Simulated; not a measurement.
# C₂H₈OSi₂: a spread of methods and bases, part 2 of 2

Gaussian basis; the settings change from run to run.

**9. wB97M-V/cc-pVDZ**

This run has multiplicity 3, restricted open-shell orbitals, finite nuclei.

Input file in.yaml:

```yaml
crystal:
  periodic: [false, false, false]
  atoms:
    - {symbol: O, position_ang: [-0.584485, 2.107316, 0.904636]}
    - {symbol: C, position_ang: [-0.232262, 0.888622, 0.418264]}
    - {symbol: Si, position_ang: [0.710678, -0.111525, 1.707032]}
    - {symbol: C, position_ang: [-0.526423, 0.470324, -0.820220]}
    - {symbol: Si, position_ang: [-0.096970, -1.166476, -1.586090]}
    - {symbol: H, position_ang: [-1.064929, 2.597255, 0.225150]}
    - {symbol: H, position_ang: [1.063187, -1.424268, 1.112865]}
    - {symbol: H, position_ang: [1.943586, 0.617313, 2.096767]}
    - {symbol: H, position_ang: [-0.143358, -0.309109, 2.904834]}
    - {symbol: H, position_ang: [-1.081585, 1.163702, -1.459278]}
    - {symbol: H, position_ang: [1.371409, -1.394389, -1.660741]}
    - {symbol: H, position_ang: [-0.637686, -1.159362, -2.971452]}
    - {symbol: H, position_ang: [-0.700762, -2.314204, -0.856865]}
basis:
  gaussian: {orbitals: cc-pVDZ, nuclear_model: gaussian}
magnetization: {spin_polarized: false, initial_magnetization: 2}
hamiltonian: {xc: {name: wB97M-V}}
output: {forces: true}
```

The run is started by

```bash
> dft run in.yaml --threads 4 --pin off --events-out ev --progress --plain --max-ram 10444MiB
```

Output (excerpt; [...] marks lines left out):

```text
Functional definition: wB97M-V
  name "wB97M-V"
  cite "Mardirossian & Head-Gordon, J. Chem. Phys. 144, 214110 (2016) doi:10.1063/1.4952647"
  cite "Becke, J. Chem. Phys. 107, 8554 (1997) doi:10.1063/1.475007"
  cite "Vydrov & Van Voorhis, J. Chem. Phys. 133, 244103 (2010) doi:10.1063/1.3521275"
  # Of w^i u^j: cxij and so on, Table III.
[...]
  gx(w, u) = 1 - cx + cx01*u + cx10*w
  gss(w, u) = css00 + css04*u^4 + css10*w + css20*w^2 + css43*w^4*u^3
  gos(w, u) = cos00 + cos10*w + (cos20 + cos21*u)*w^2 + (cos60 + cos61*u)*w^6
[...]
      + integral(e_c_pw_mod_opposite_spin*gos(b97_w_opposite, b97_u_opposite)) + vv10(b, c)
1101 factors; integrals over basis functions are off by at most 1.1e-3 eV
389 factors; integrals over basis functions are off by at most 7.2e-6 eV
[...]
Atom 3 at    -0.526423     0.470324    -0.820220 Å, force    -2.083035    -2.060519    -7.736724 eV/Å
Atom 4 at    -0.096970    -1.166476    -1.586090 Å, force    -0.235549     0.220204    -0.354997 eV/Å
Atom 5 at    -1.064929     2.597255     0.225150 Å, force    -0.183953     0.195804    -0.250672 eV/Å
Atom 6 at     1.063187    -1.424268     1.112865 Å, force     0.037285    -0.128793    -0.052157 eV/Å
Atom 7 at     1.943586     0.617313     2.096767 Å, force     0.220249     0.001220     0.209895 eV/Å
Atom 8 at    -0.143358    -0.309109     2.904834 Å, force     0.013000    -0.090639     0.290321 eV/Å
Atom 9 at    -1.081585     1.163702    -1.459278 Å, force    -0.120486     0.064258    -0.237264 eV/Å
Atom 10 at     1.371409    -1.394389    -1.660741 Å, force     0.194501    -0.004130     0.113008 eV/Å
Atom 11 at    -0.637686    -1.159362    -2.971452 Å, force    -0.042616     0.036209    -0.069454 eV/Å
Atom 12 at    -0.700762    -2.314204    -0.856865 Å, force    -0.026499    -0.102163     0.198901 eV/Å
Dipole moment:    -0.239730     0.328382    -0.243024 e Å
```

Wall time 5.5 s (4 threads of Intel Xeon 6975P-C, shared host); peak memory 0.59 GiB.

Largest force 9.024 eV/Å, dipole 2.28 D.

**10. wB97X/cc-pVDZ**

Set apart from the defaults: atoms shaken by 0.15 Å, density fitting with cc-pVTZ-jkfit.

Input file in.yaml:

```yaml
crystal:
  periodic: [false, false, false]
  atoms:
    - {symbol: O, position_ang: [-0.530089, 1.915064, 0.977785]}
    - {symbol: C, position_ang: [0.079748, 1.169113, 0.407908]}
    - {symbol: Si, position_ang: [0.951564, -0.299900, 1.606090]}
    - {symbol: C, position_ang: [-0.551277, 0.591899, -0.834279]}
    - {symbol: Si, position_ang: [0.056176, -1.158540, -1.868661]}
    - {symbol: H, position_ang: [-1.341651, 2.438423, 0.327916]}
    - {symbol: H, position_ang: [1.108158, -1.428930, 1.227925]}
    - {symbol: H, position_ang: [1.911745, 0.728327, 2.255719]}
    - {symbol: H, position_ang: [-0.121665, -0.419922, 2.872380]}
    - {symbol: H, position_ang: [-0.929027, 1.134023, -1.425957]}
    - {symbol: H, position_ang: [1.441643, -1.458176, -1.902690]}
    - {symbol: H, position_ang: [-0.709468, -1.302035, -2.908265]}
    - {symbol: H, position_ang: [-0.494927, -2.297109, -0.904994]}
basis:
  gaussian: {orbitals: cc-pVDZ, fitting: {mean_field: cc-pVTZ-jkfit}}
hamiltonian: {xc: {name: wB97X}}
```

Launched as before.

Output (excerpt; [...] marks lines left out):

```text
Functional definition: wB97X
  name "wB97X"
  cite "Chai & Head-Gordon, J. Chem. Phys. 128, 084106 (2008) doi:10.1063/1.2834918"
  cite "Becke, J. Chem. Phys. 107, 8554 (1997) doi:10.1063/1.475007"
[...]
  # The coefficients of nought are those of the uniform gas.
[...]
      + exact_x_lr(omega)
[...]
      + integral(e_c_pw_opposite_spin*poly(b97_u_opposite, 1, cos1, cos2, cos3, cos4))
719 factors; integrals over basis functions are off by at most 8.6e-2 eV
719 factors; integrals over basis functions are off by at most 3.4e-7 eV
[...]
mean field -19996.04594729 eV, -734.8411347561 hartree, gradient 9.0e-5 eV, S^2 0.000000; 0 other end points of the search recorded, 0 dependent functions left out
reference -19996.04591136 eV, -734.8411334357 hartree; 28, 28 occupied and 90, 90 virtual orbitals, 719 factors
Total energy: -19996.04591136 eV, -734.8411334357 hartree
```

It took 1.7 s on 4 threads of Intel Xeon 6975P-C, shared host; peak memory 0.37 GiB.

**11. The runs in one table**

```
               level  charge  multiplicity              geometry  functions  energy (eV)    time
  revPBE0/def2-TZVPD       0             1               relaxed        272   -20003.647   5.5 s
 r2SCAN/ANO-RCC-VTZP       1             2                shaken        270   -20026.268    42 s
    SVWN5/def2-TZVPP       0             1               relaxed        289   -19909.616   1.4 s
  revPBE/aug-pcseg-2       0             3               relaxed        422   -20000.001    14 s
r2SCAN0/x2c-TZVPPall       0             1                shaken        289   -20028.064   3.2 s
   rPW86-PBE/pcseg-2       1             2  shaken, point charge        270   -20026.666   5.5 s
        wPBEh/STO-3G      -1             2                shaken         41   -19750.260  0.75 s
     wB97M-V/cc-pVDZ       0             3               relaxed        118   -19998.309   5.5 s
       wB97X/cc-pVDZ       0             1                shaken        118   -19996.046   1.7 s
```

**12. Outcome**

This closing draws on all 2 parts.

```
                                         quantity                      value
                                             runs                          9
                                         quickest       wPBEh/STO-3G, 0.75 s
                                          slowest  r2SCAN/ANO-RCC-VTZP, 42 s
spread of total energies, same state and geometry                    94.0 eV
                  dipole, same state and geometry             1.23 to 1.30 D
```

Run time spans a factor of 56, from wPBEh/STO-3G to r2SCAN/ANO-RCC-VTZP. The jobs differ in tasks and options as well as level. Total energies at one charge and spin differ by 94 eV between levels, so only differences within one level mean anything. At the PBE0-D4/def2-TZVP geometry and in the same state, runs without warnings or point charges leave forces up to 0.77 eV/Å (SVWN5/def2-TZVPP).
